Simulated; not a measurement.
# Ge: symmetry broken, then relaxed, part 3 of 4

This session takes Ge and sets out to break the symmetry and see whether a relaxation comes back and disturb the structure and relax it again.

DFT PBEsol, scalar-relativistic, plane waves, PAW. The steps go on from the part before.

**8. The disturbed cell, one point**

File input.yaml:

```yaml
crystal:
  lattice:
    - [-2.5637634424, 2.5621121165, 1.3967991573]
    - [2.5637634424, -2.5621121165, 1.3967991573]
    - [2.5637634424, 2.5621121165, -1.3967991573]
  atoms:
    - { symbol: Ge, position: [0.1353356613, 0.881013114, 0.2514988727] }
    - { symbol: Ge, position: [0.8646643387, 0.118986886, 0.7485011273] }
basis:
  ecutwfc: 420
kpoints:
  mp_grid: { grid: [14, 14, 14] }
hamiltonian:
  xc: pbesol
scf:
  occupations: { method: gaussian, width: 0.15 }
output:
  forces: true
  stress: true
  eigenvalues: true
```

Launch:

```
dft run input.yaml --threads 2 --pin off --max-ram 5120MiB --backend cpu --events-out ev --progress --plain --runs-dir out
```

What it wrote (excerpt; [...] marks lines left out):

```text
Warning: RAYON_NUM_THREADS=2 ignored (pool sized by the plan → 2); use --threads N
[...]
Pseudopotentials: kind: paw
Pseudopotential: Ge, paw, valence charge 14, recommended cutoff 420 eV (normal), Ge.paw
Functional definition: PBEsol
[...]
Crystal: 2 atoms, lattice volume = 36.700 Å³
Basis set: ecut = 420 eV, 725 PW (Γ), exchange–correlation on 54×54×54 points (8 copies of the dense FFT grid, shifted against one another)
[...]
  atom   2  Ge    -0.05036353     0.13028583     0.03065489
[...]
--- Stress (GPa, compression-positive) ---
       -0.971176       0.006017       0.084060
        0.006017       0.136213       0.192596
        0.084059       0.192596       0.975442
  P = ⅓ Tr σ = 0.0468 GPa (0.468 kbar)
--- Band table (eV; the first three rows and the last of 1376) ---
  k-point 0: bands = ["-13.5433", "-13.4917", "-13.4654", "-13.4593", "-13.3602", "-13.3512", "-13.3470", "-13.3430", "-13.2828", "-13.2136", "-2.2049", "7.2062", "8.8154", "8.8709", "14.4116", "18.8212", "18.9484", "19.3402"]
[...]
```

Run time: 20 s. Hardware: 2 threads of Intel Xeon Platinum 8488C (Sapphire Rapids), shared host; peak memory 0.98 GiB.

**9. A further run, with the input changed**

Changes to input.yaml since step 8:

```diff
@@ -14,7 +14,9 @@
   xc: pbesol
+  hubbard: { sites: [{ species: Ge, l: p, u_eff: -5.0 }] }
 scf:
   occupations: { method: gaussian, width: 0.15 }
+  max_iter: 60
 output:
   forces: true
+  eigenvalues: true
   stress: true
-  eigenvalues: true
```

Launch:

```
dft run input.yaml --threads 2 --pin off --max-ram 5120MiB --backend cpu --events-out ev --progress --plain --runs-dir out
```

What it wrote (excerpt; [...] marks lines left out):

```text
Warning: RAYON_NUM_THREADS=2 ignored (pool sized by the plan → 2); use --threads N
Ge: projections on atomic orbitals take those of the free atom [Ar] 3d10 4s2 4p2, of charge +0.00 (hamiltonian.pseudopotentials.projection_atoms); the dataset's partial waves leave at most 1.2e-6 of an orbital's norm unspanned inside its sphere
[...]
Pseudopotentials: kind: paw
Pseudopotential: Ge, paw, valence charge 14, recommended cutoff 420 eV (normal), Ge.paw
Functional definition: PBEsol
[...]
--- Stress (GPa, compression-positive) ---
       -3.411293       0.006507       0.038593
        0.006507      -2.440523       0.104771
        0.038593       0.104771      -0.879042
  P = ⅓ Tr σ = -2.2436 GPa (-22.436 kbar)
--- Band table (eV; the first three rows and the last of 1376) ---
  k-point 0: bands = ["-13.5906", "-13.5380", "-13.5127", "-13.5055", "-13.4072", "-13.3984", "-13.3942", "-13.3901", "-13.3309", "-13.2617", "-2.2136", "7.1913", "8.4153", "8.4579", "14.4086", "18.4129", "18.5517", "18.9029"]
[...]
Occupation matrices written to <dir>
```

It took 43 s on 2 threads of Intel Xeon Platinum 8488C (Sapphire Rapids), shared host; peak memory 1.4 GiB.

**10. Checking the result**

This run ends as converged. Convergence says nothing about whether the input makes sense.

Look at the input: hamiltonian.hubbard.sites is [{species: Ge, l: p, u_eff: -5.0}]. 

To undo it: delete hamiltonian.hubbard.sites.

| run | ending | energy change | pressure (GPa) | gap (eV) | force (eV/Å) | cycles | time |
| --- | --- | --- | --- | --- | --- | --- | --- |
| step 8 | converged | 0 | 0.0 | 0.00 | 0.14 | 6 | 20 s |
| altered | converged | -3.64 eV/atom (U changed: no physical gain or loss) | -2.2 | 0.00 | 0.14 | 7 | 43 s |

Changing the Hubbard U moves the energy by -3.64 eV/atom, and the pressure goes from 0.0 to -2.2 GPa. The U term adds an energy of its own, so the shift says nothing about which run is better. Cost: 7 SCF cycles against 6, 43 s against 20 s.

**11. Relaxation of the disturbed structure**

Changes to input.yaml since step 8:

```diff
@@ -20 +20,10 @@
   eigenvalues: true
+  write_density: true
+  write_potential: true
+  elf: true
+  volumetric_format: npy
+relax:
+  adjacent_minimum: "off"
+  f_tol: 0.01
+  max_steps: 80
+  cell: { stress_tol: 0.1 }
```

Launch:

```
dft run input.yaml --threads 2 --pin off --max-ram 5120MiB --backend cpu --events-out ev --progress --plain --runs-dir out
```

What it wrote:

```text
Warning: RAYON_NUM_THREADS=2 ignored (pool sized by the plan → 2); use --threads N
Engine: dft, x86_64-unknown-linux-gnu
Pseudopotentials: kind: paw
Pseudopotential: Ge, paw, valence charge 14, recommended cutoff 420 eV (normal), Ge.paw
Functional definition: PBEsol
  exchange = pbesol_x
  correlation = pbesol_c
Crystal: 2 atoms, lattice volume = 36.700 Å³
Basis set: ecut = 420 eV, 725 PW (Γ), exchange–correlation on 54×54×54 points (8 copies of the dense FFT grid, shifted against one another)
Bands: 18, of which v1, the nominal top of the filled ones, is band 14 counted from 1 (13 counted from 0)
Symmetry: 2 space group operations
Space group: P-1 (ITA 2), of the structure as read, at distance tolerance 3.3e-5 Å
k-points: 1376 of 2744
Non-local potential: Ge, projectors of the file, l = 0: 2, l = 1: 2, l = 2: 3, l = 3: 1
PAW form: soft (Blöchl's): semilocal exchange-correlation on the pseudo side does not see the compensation charge
PAW frozen core: Ge, regenerated for the run's functional, and the local potential with it (the file was generated under x = pbe(κ = 0.804, μ = 0.2195149727645171), c = pbe(β = 0.06672455060314922))
PAW one-centre angular grid: Ge, 590 points (default); XC on 64 Gauss nodes
Initial density: superposition of atomic densities (neutral atoms: chi_scale 0, normalization atom), corrected by the library's trained network
Initial wavefunctions: pseudopotential atomic-orbital guess
Functional: x = pbesol(κ = 0.804, μ = 0.12345679012345678), c = pbesol(β = 0.046)
SCF iter   1: F=—  HF=-8506.661597 eV  |F-HF|=—  |Δ(HF+E_count)|=         —  Δρ=2.33e-3  dr2=1.33e-3  ethr=1.77e-3  ⟨swp⟩=5.0  Hψ=100859  notcnv=0
preconditioner: auto → Kerker (q_TF=auto, 2.608 Å⁻¹)  [metal: Δε(μ)=0.001 eV  Ē_g=23.496 eV  σ=0.150 eV  W_gap=0.00  n_scr=16 (ndim 8)  ℏωp=32.4 eV  f_vac=0.000  D(μ)=0.92/eV (n_scr^D=4)]
SCF iter   2: F=—  HF=-8506.660409 eV  |F-HF|=—  |Δ(HF+E_count)|=   1.19e-3  Δρ=1.15e-3  dr2=3.70e-4  ethr=4.73e-6  ⟨swp⟩=2.0  Hψ=54675  notcnv=0
SCF iter   3: F=—  HF=-8506.660403 eV  |F-HF|=—  |Δ(HF+E_count)|=   6.71e-6  Δρ=6.30e-4  dr2=1.24e-4  ethr=1.32e-6  ⟨swp⟩=1.0  Hψ=24600  notcnv=0
SCF iter   4: F=—  HF=-8506.660391 eV  |F-HF|=—  |Δ(HF+E_count)|=   1.18e-5  Δρ=7.68e-5  dr2=1.75e-6  ethr=4.45e-7  ⟨swp⟩=2.1  Hψ=29069  notcnv=0
SCF iter   5: F=—  HF=-8506.660385 eV  |F-HF|=—  |Δ(HF+E_count)|=   6.42e-6  Δρ=1.00e-5  dr2=3.74e-8  ethr=6.24e-9  ⟨swp⟩=2.4  Hψ=36993  notcnv=0
SCF iter   6: F=-8506.660385 eV  HF=-8506.660385 eV  |F-HF|=1.47e-9  |Δ(HF+E_count)|=   5.93e-9  Δρ=2.60e-6  dr2=2.50e-9  ethr=1.34e-10  ⟨swp⟩=5.3  Hψ=122014  notcnv=0
SCF 1 converged in 6 iterations: F = -8506.660385 eV  dr2 = 2.50e-9
relax step   1: F+E_penalty+E_count = -8506.66038452 eV  Δ(F+E_penalty+E_count) = +0.000e0 eV  max|allowed force component| = 1.303e-1 eV/Å  Δτ_max = 0.0000 Å  P = +0.047 GPa  Ω = 36.700 Å³  (6 SCF iters, dr2 threshold 1.00e-7 eV, accepted)
Crystal: 2 atoms, lattice volume = 36.736 Å³
Basis set: ecut = 420 eV, 737 PW (Γ), exchange–correlation on 54×54×54 points (8 copies of the dense FFT grid, shifted against one another)
Initial density: handed on by an earlier stage of this run
Initial wavefunctions: those handed on with the density
iter 1 solved again at ethr=1.08e-6 eV; its pass at ethr=3.10e-3 eV (dr2=3.03e-4 eV) is discarded
SCF iter   1: F=—  HF=-8506.664843 eV  |F-HF|=—  |Δ(HF+E_count)|=         —  Δρ=1.11e-3  dr2=3.20e-4  ethr=1.08e-6  ⟨swp⟩=1.9  Hψ=133909  notcnv=0
preconditioner: auto → Kerker (q_TF=auto, 2.608 Å⁻¹)  [metal: Δε(μ)=0.002 eV  Ē_g=23.542 eV  σ=0.150 eV  W_gap=0.01  n_scr=16 (ndim 8)  ℏωp=32.4 eV  f_vac=0.000  D(μ)=0.88/eV (n_scr^D=4)]
SCF iter   2: F=—  HF=-8506.664805 eV  |F-HF|=—  |Δ(HF+E_count)|=   3.74e-5  Δρ=6.78e-4  dr2=1.36e-4  ethr=1.08e-6  ⟨swp⟩=1.0  Hψ=24768  notcnv=0
SCF iter   3: F=—  HF=-8506.664772 eV  |F-HF|=—  |Δ(HF+E_count)|=   3.32e-5  Δρ=7.86e-5  dr2=1.76e-6  ethr=4.86e-7  ⟨swp⟩=2.0  Hψ=27787  notcnv=0
SCF iter   4: F=-8506.664771 eV  HF=-8506.664772 eV  |F-HF|=1.29e-7  |Δ(HF+E_count)|=   4.99e-7  Δρ=1.81e-5  dr2=1.37e-7  ethr=7.14e-10  ⟨swp⟩=9.2  Hψ=174008  notcnv=0
SCF 2 converged in 4 iterations: F = -8506.664771 eV  dr2 = 1.37e-7
relax step   2: F+E_penalty+E_count = -8506.66477141 eV  Δ(F+E_penalty+E_count) = -4.387e-3 eV  max|allowed force component| = 3.512e-2 eV/Å  Δτ_max = 0.0131 Å  P = -0.071 GPa  Ω = 36.736 Å³  energy of the carried Pulay correction = -6.693e-6 eV  (4 SCF iters, dr2 threshold 2.00e-7 eV, accepted)
Crystal: 2 atoms, lattice volume = 36.673 Å³
Basis set: ecut = 420 eV, 741 PW (Γ), exchange–correlation on 54×54×54 points (8 copies of the dense FFT grid, shifted against one another)
iter 1 solved again at ethr=1.19e-6 eV; its pass at ethr=3.10e-3 eV (dr2=3.33e-4 eV) is discarded
SCF iter   1: F=—  HF=-8506.666175 eV  |F-HF|=—  |Δ(HF+E_count)|=         —  Δρ=9.04e-4  dr2=2.95e-4  ethr=1.19e-6  ⟨swp⟩=1.5  Hψ=133177  notcnv=0
preconditioner: auto → Kerker (q_TF=auto, 2.608 Å⁻¹)  [metal: Δε(μ)=0.001 eV  Ē_g=23.547 eV  σ=0.150 eV  W_gap=0.01  n_scr=16 (ndim 8)  ℏωp=32.4 eV  f_vac=0.000  D(μ)=0.80/eV (n_scr^D=4)]
SCF iter   2: F=—  HF=-8506.666126 eV  |F-HF|=—  |Δ(HF+E_count)|=   4.81e-5  Δρ=5.72e-4  dr2=1.28e-4  ethr=1.05e-6  ⟨swp⟩=1.0  Hψ=24768  notcnv=0
SCF iter   3: F=—  HF=-8506.666085 eV  |F-HF|=—  |Δ(HF+E_count)|=   4.14e-5  Δρ=6.17e-5  dr2=9.54e-7  ethr=4.56e-7  ⟨swp⟩=2.0  Hψ=29821  notcnv=0
SCF iter   4: F=—  HF=-8506.666085 eV  |F-HF|=—  |Δ(HF+E_count)|=   7.02e-8  Δρ=2.01e-5  dr2=1.00e-7  ethr=7.14e-10  ⟨swp⟩=8.8  Hψ=171654  notcnv=0
SCF iter   5: F=-8506.666085 eV  HF=-8506.666085 eV  |F-HF|=2.35e-9  |Δ(HF+E_count)|=   9.81e-8  Δρ=9.50e-6  dr2=2.54e-8  ethr=3.57e-10  ⟨swp⟩=7.0  Hψ=145995  notcnv=0
SCF 3 converged in 5 iterations: F = -8506.666085 eV  dr2 = 2.54e-8
relax step   3: F+E_penalty+E_count = -8506.66608508 eV  Δ(F+E_penalty+E_count) = -1.314e-3 eV  max|allowed force component| = 1.155e-2 eV/Å  Δτ_max = 0.0074 Å  P = +0.087 GPa  Ω = 36.673 Å³  energy of the carried Pulay correction = +5.110e-6 eV  (5 SCF iters, dr2 threshold 2.00e-7 eV, accepted)
Crystal: 2 atoms, lattice volume = 36.719 Å³
iter 1 solved again at ethr=1.48e-7 eV; its pass at ethr=3.10e-3 eV (dr2=4.14e-5 eV) is discarded
SCF iter   1: F=—  HF=-8506.666223 eV  |F-HF|=—  |Δ(HF+E_count)|=         —  Δρ=6.22e-4  dr2=4.26e-5  ethr=1.48e-7  ⟨swp⟩=2.4  Hψ=134996  notcnv=0
preconditioner: auto → Kerker (q_TF=auto, 2.608 Å⁻¹)  [metal: Δε(μ)=0.003 eV  Ē_g=23.542 eV  σ=0.150 eV  W_gap=0.01  n_scr=16 (ndim 8)  ℏωp=32.4 eV  f_vac=0.000  D(μ)=0.79/eV (n_scr^D=4)]
SCF iter   2: F=—  HF=-8506.666221 eV  |F-HF|=—  |Δ(HF+E_count)|=   2.06e-6  Δρ=3.45e-4  dr2=1.58e-5  ethr=1.48e-7  ⟨swp⟩=1.0  Hψ=24768  notcnv=0
SCF iter   3: F=—  HF=-8506.666220 eV  |F-HF|=—  |Δ(HF+E_count)|=   5.17e-7  Δρ=3.32e-5  dr2=2.85e-7  ethr=5.66e-8  ⟨swp⟩=1.0  Hψ=24770  notcnv=0
SCF iter   4: F=-8506.666220 eV  HF=-8506.666220 eV  |F-HF|=2.04e-9  |Δ(HF+E_count)|=   7.50e-8  Δρ=5.50e-6  dr2=1.24e-8  ethr=4.66e-10  ⟨swp⟩=8.0  Hψ=155152  notcnv=0
SCF 4 converged in 4 iterations: F = -8506.666220 eV  dr2 = 1.24e-8
relax step   4: F+E_penalty+E_count = -8506.66621997 eV  Δ(F+E_penalty+E_count) = -1.349e-4 eV  max|allowed force component| = 1.194e-3 eV/Å  Δτ_max = 0.0122 Å  P = -0.010 GPa  Ω = 36.719 Å³  energy of the carried Pulay correction = -3.475e-6 eV  (4 SCF iters, dr2 threshold 1.31e-7 eV, accepted)
Initial wavefunctions: pseudopotential atomic-orbital guess (no wavefunctions were taken with the density)
iter 1 solved again at ethr=3.21e-8 eV; its pass at ethr=3.10e-3 eV (dr2=8.99e-6 eV) is discarded
SCF iter   1: F=—  HF=-8506.666066 eV  |F-HF|=—  |Δ(HF+E_count)|=         —  Δρ=7.64e-4  dr2=4.46e-6  ethr=3.21e-8  ⟨swp⟩=3.0  Hψ=163668  notcnv=0
preconditioner: auto → Kerker (q_TF=auto, 2.608 Å⁻¹)  [metal: Δε(μ)=0.003 eV  Ē_g=23.541 eV  σ=0.150 eV  W_gap=0.01  n_scr=16 (ndim 8)  ℏωp=32.4 eV  f_vac=0.000  D(μ)=0.79/eV (n_scr^D=4)]
SCF iter   2: F=—  HF=-8506.666197 eV  |F-HF|=—  |Δ(HF+E_count)|=   1.30e-4  Δρ=3.88e-4  dr2=1.15e-6  ethr=1.59e-8  ⟨swp⟩=1.0  Hψ=24768  notcnv=0
SCF iter   3: F=—  HF=-8506.666241 eV  |F-HF|=—  |Δ(HF+E_count)|=   4.41e-5  Δρ=1.46e-6  dr2=8.10e-10  ethr=4.12e-9  ⟨swp⟩=1.0  Hψ=24768  notcnv=0
SCF iter   4: F=—  HF=-8506.666241 eV  |F-HF|=—  |Δ(HF+E_count)|=  2.76e-10  Δρ=6.84e-7  dr2=2.01e-10  ethr=1.00e-12  ⟨swp⟩=5.9  Hψ=111305  notcnv=0
SCF iter   5: F=-8506.666241 eV  HF=-8506.666241 eV  |F-HF|=3.09e-11  |Δ(HF+E_count)|=  1.00e-10  Δρ=3.67e-7  dr2=7.12e-11  ethr=1.00e-12  ⟨swp⟩=5.0  Hψ=94478  notcnv=0
SCF 5 converged in 5 iterations: F = -8506.666241 eV  dr2 = 7.12e-11
relax step   5: F+E_penalty+E_count = -8506.66624067 eV  Δ(F+E_penalty+E_count) = -2.069e-5 eV  max|allowed force component| = 1.192e-3 eV/Å  Δτ_max = 0.0000 Å  P = -0.008 GPa  Ω = 36.719 Å³  stress off target by 4.72e-2 GPa  SCF on the basis re-selected at this cell (its energy is not comparable with the rows above)  (5 SCF iters)
basis re-selected at this cell: Δ(F+E_penalty+E_count) = -2.069e-5 eV, ΔP = +0.002 GPa vs the last step (what re-selecting the basis moved, of the pressure what is left beyond the Pulay correction that the steps carried, after the strain that the cell walked since its last selection, with what the two solves' SCF thresholds leave and, on support functions, any second-order correction that the steps lacked; it is no measure of the basis error at this ecutwfc). This SCF's stress stands 4.72e-2 GPa from its target on what of the cell is left free (relax.cell.stress_tol is 1.00e-1 GPa) and its largest allowed force component is 1.19e-3 eV/Å (relax.f_tol is 1.00e-2 eV/Å): within both
SCF converged after 5 iterations
Free energy (F): -8506.666241 eV
Harris-Foulkes:  -8506.666241 eV  (|F-HF|=3.09e-11)
Internal energy: -8506.657302 eV  (E = F + TS)
E sigma→0 (E₀):  -8506.661771 eV
Entropy (-TS):   -0.008938 eV (-4.469 meV/atom)
Fermi energy:    11.161548 eV
--- Per-component energies (eV) ---
  E_band       = -221.932485
  E_kinetic    = 222.507811
  E_local      = -4278.668587  (includes V_loc(G=0)·N_el)
  E_nonlocal   = 836.435511
  E_hartree    = 1873.511670
  E_xc         = -150.599341
  E_vxc        = -130.204194  (∫ρ·V_xc dr)
  E_paw        = -3954.179643  (= ΣΔE_a)
  E_vpaw       = -619.027114  (= ΣTr[D̂ρ^β])
  E_aug_tail   = 0.000527  (compensation charges beyond the density's cutoff)
  E_ewald      = -3057.501123
  E_core_change = 1.835872  (= ΣΔE_core)
  E_smearing   = -0.008938  (= −TS)
  E_closure    = -0.000000  (closes the sum)
  Σ components = -8506.666241   (vs F -8506.666241, Δ=0.00e0)
--- Forces (eV/Å), atoms counted from 1 ---
  atom   1  Ge    -0.00013428     0.00009796    -0.00119201
  atom   2  Ge     0.00013428    -0.00009796     0.00119201
  max |Σ_I F_I| component: 0.00e0 eV/Å
--- Stress (GPa, compression-positive) ---
       -0.042430      -0.016315      -0.004596
       -0.016315       0.022118      -0.007075
       -0.004596      -0.007075      -0.004335
  P = ⅓ Tr σ = -0.0082 GPa (-0.082 kbar)
--- Band table (eV; the first three rows and the last of 1376) ---
  k-point 0: bands = ["-13.5566", "-13.4901", "-13.4774", "-13.4564", "-13.3688", "-13.3688", "-13.3605", "-13.3604", "-13.2868", "-13.2165", "-2.2068", "7.4973", "8.9451", "8.9522", "14.5158", "18.8934", "19.0724", "19.0846"]
  k-point 1: bands = ["-13.5538", "-13.4910", "-13.4747", "-13.4587", "-13.3701", "-13.3667", "-13.3594", "-13.3592", "-13.2886", "-13.2195", "-2.1487", "6.8515", "9.0146", "9.4483", "14.8228", "18.1637", "18.7747", "19.0226"]
  k-point 2: bands = ["-13.5456", "-13.4933", "-13.4674", "-13.4642", "-13.3742", "-13.3612", "-13.3565", "-13.3555", "-13.2939", "-13.2281", "-1.9747", "5.7450", "9.2036", "10.1627", "15.7044", "17.1078", "18.0198", "18.8609"]
  k-point 1375: bands = ["-13.5008", "-13.5006", "-13.3766", "-13.3762", "-13.3661", "-13.3661", "-13.3645", "-13.3642", "-13.3565", "-13.3565", "2.4273", "2.4331", "5.2277", "5.2280", "16.7380", "16.7400", "22.6749", "22.6830"]
--- Relaxed structure (4 steps of the walk, 4 accepted, 1 SCFs on fresh bases) ---
  F+E_penalty+E_count = -8506.66624067 eV   max|allowed force component| = 1.192e-3 eV/Å   (the final SCF, on the basis selected at the relaxed cell)
  cell:  # Å, volume = 36.7191 Å³
    - [-2.542369977588935, 2.5417820027231857, 1.4202287024978568]
    - [2.542522411952409, -2.541542270015146, 1.4200687536416579]
    - [2.543122913157509, 2.5422956908638126, -1.4197889670693378]
  atoms:
    - { symbol: Ge, position: [0.12504995689179657, 0.8750454123543357, 0.2500030898669141] }
    - { symbol: Ge, position: [0.8749500431082037, 0.1249545876456646, 0.7499969101330859] }
```

Run time: 2.1 min. Hardware: 2 threads of Intel Xeon Platinum 8488C (Sapphire Rapids), shared host; peak memory 1.1 GiB.

The steps of the relaxation:

| step | energy from step 1 (eV/cell) | largest force component (eV/Å) | pressure (GPa) | volume (Å³) |
| --- | --- | --- | --- | --- |
| 1 | 0.0000 | 0.1303 | 0.05 | 36.70 |
| 2 | -0.0044 | 0.0351 | -0.07 | 36.74 |
| 3 | -0.0057 | 0.0116 | 0.09 | 36.67 |
| 4 | -0.0058 | 0.0012 | -0.01 | 36.72 |
| 5 | -0.0059 | 0.0012 | -0.01 | 36.72 |

Step 1 is the start. Step 5 repeats the geometry before it on a plane-wave basis chosen anew for that cell, so its energy need not be comparable with the rows above.

|  | before | after | change |
| --- | --- | --- | --- |
| a (Å) | 3.884 | 3.865 | -0.5 % |
| b (Å) | 3.884 | 3.865 | -0.5 % |
| c (Å) | 3.884 | 3.866 | -0.5 % |
| α (°) | 97.40 | 97.74 | +0.3 % |
| β (°) | 97.46 | 97.77 | +0.3 % |
| γ (°) | 137.85 | 136.89 | -0.7 % |
| volume (Å³/atom) | 18.35 | 18.36 | +0.1 % |
| shortest distance (Å) | 2.616 | 2.639 | +0.9 % |
| space group (0.01 Å) | P-1 | I4_1/amd | changed |

The maps below are laid out on this run's own conventional cell (a, b, c = 5.086, 5.084, 2.840 Å).

Density in a lattice plane of the grid's cell (edges 5.09 and 2.84 Å, at 0.250 of the third edge), which holds Ge.

Ten even steps from '0' (0.13 e/Å³) to '9' (40.23 e/Å³):
```
961000000000000000000016
961000000000000000000016
320000000002320000000002
000000000016961000000000
000000000016961000000000
000000000002320000000000
000000000000000000000000
000000000000000000000000
000000000000000000000000
000000000000000000000000
000000000000000000000000
320000000000000000000002
```
Columns run along the first of these edges and rows up along the second, over one cell in 24 and 12 even steps from the bottom left corner. Atoms in the plane (fractional): Ge at (1.00, 0.88), Ge at (0.50, 0.62).

ELF in the same plane.

Ten even steps from ' ' (0.01) to '@' (0.62):
```
    ..==**##%%%%%%##**********##%%%%%%##**==..  
    ..==**%%@@@@##**++==--==++**##@@@@%%**==..  
  ..--++##@@@@@@##++--..  ..--++##@@@@@@##++--..
--==++**##@@@@%%**==..      ..==**%%@@@@##**++==
******##%%%%%%##**==..      ..==**##%%%%%%##****
##########**####**++::      ::++**####**########
####****++==++******++==--==++******++==++****##
####**++==----==++**************++==----==++**##
####****==--::--==****######****==--::--==****##
********++==----==++**######**++==----==++******
--==++******++==++****######****++==++******++==
    ::++**####**##################**####**++::  
```
Columns run along the first of these edges and rows up along the second, over one cell in 24 and 12 even steps from the bottom left corner. Atoms in the plane (fractional): Ge at (1.00, 0.88), Ge at (0.50, 0.62).

Both are smooth fields of the valence electrons: close to the nuclei they are not physical.

Maxima of ELF outside the ion cores: 0.64 on the Ge–Ge line, 1.3 Å from Ge.

**12. A run with other settings**

File input.yaml:

```yaml
crystal:
  lattice:
    - [-2.5423699776, 2.5417820027, 1.4202287025]
    - [2.542522412, -2.54154227, 1.4200687536]
    - [2.5431229132, 2.5422956909, -1.4197889671]
  atoms:
    - { symbol: Ge, position: [0.1250499569, 0.8750454124, 0.2500030899] }
    - { symbol: Ge, position: [0.8749500431, 0.1249545876, 0.7499969101] }
basis:
  ecutwfc: 420
kpoints:
  mp_grid: { grid: [21, 21, 21] }
hamiltonian:
  xc: pbesol
scf:
  occupations: { method: gaussian, width: 0.15 }
  convergence: { dr2_threshold: 0.0001 }
output:
  forces: true
  eigenvalues: true
  stress: true
```

Launch:

```
dft run input.yaml --threads 2 --pin off --max-ram 5120MiB --backend cpu --events-out ev --progress --plain --runs-dir out
```

What it wrote (excerpt; [...] marks lines left out):

```text
Warning: scf.convergence.dr2_threshold = 1e-4 eV is looser than this run's default, which is 1e-7 eV or tighter. The error in the forces grows as the threshold's square root, so leave the key out unless less accurate forces are enough
Warning: output.stress: scf.convergence.dr2_threshold = 1e-4 eV is looser than the 2e-10 eV advised for a printed stress (1e-10 eV for each atom of the cell: 2). What an SCF threshold leaves in a stress goes as its square root, and in the free energy as the threshold itself, and one [...]
Warning: RAYON_NUM_THREADS=2 ignored (pool sized by the plan → 2); use --threads N
[...]
Pseudopotentials: kind: paw
[...]
SCF converged after 6 iterations
Free energy (F): -8506.665610 eV
[...]
E sigma→0 (E₀):  -8506.661372 eV
Entropy (-TS):   -0.008476 eV (-4.238 meV/atom)
Fermi energy:    11.169300 eV
[...]
--- Forces (eV/Å), atoms counted from 1 ---
  atom   1  Ge    -0.00014071     0.00010264    -0.00115467
  atom   2  Ge     0.00014071    -0.00010264     0.00115467
[...]
--- Stress (GPa, compression-positive) ---
        0.366197      -0.017276      -0.005436
       -0.017276       0.419152      -0.008365
       -0.005436      -0.008365      -0.750457
  P = ⅓ Tr σ = 0.0116 GPa (0.116 kbar)
--- Band table (eV; the first three rows and the last of 4631) ---
  k-point 0: bands = ["-13.5552", "-13.4911", "-13.4760", "-13.4574", "-13.3692", "-13.3691", "-13.3608", "-13.3608", "-13.2854", "-13.2152", "-2.2068", "7.4960", "8.9458", "8.9530", "14.5171", "18.8924", "19.0733", "19.0834"]
[...]
```

Wall time 67 s (2 threads of Intel Xeon Platinum 8488C (Sapphire Rapids), shared host); peak memory 2.5 GiB.

(Part 3 of 4 ends here.)
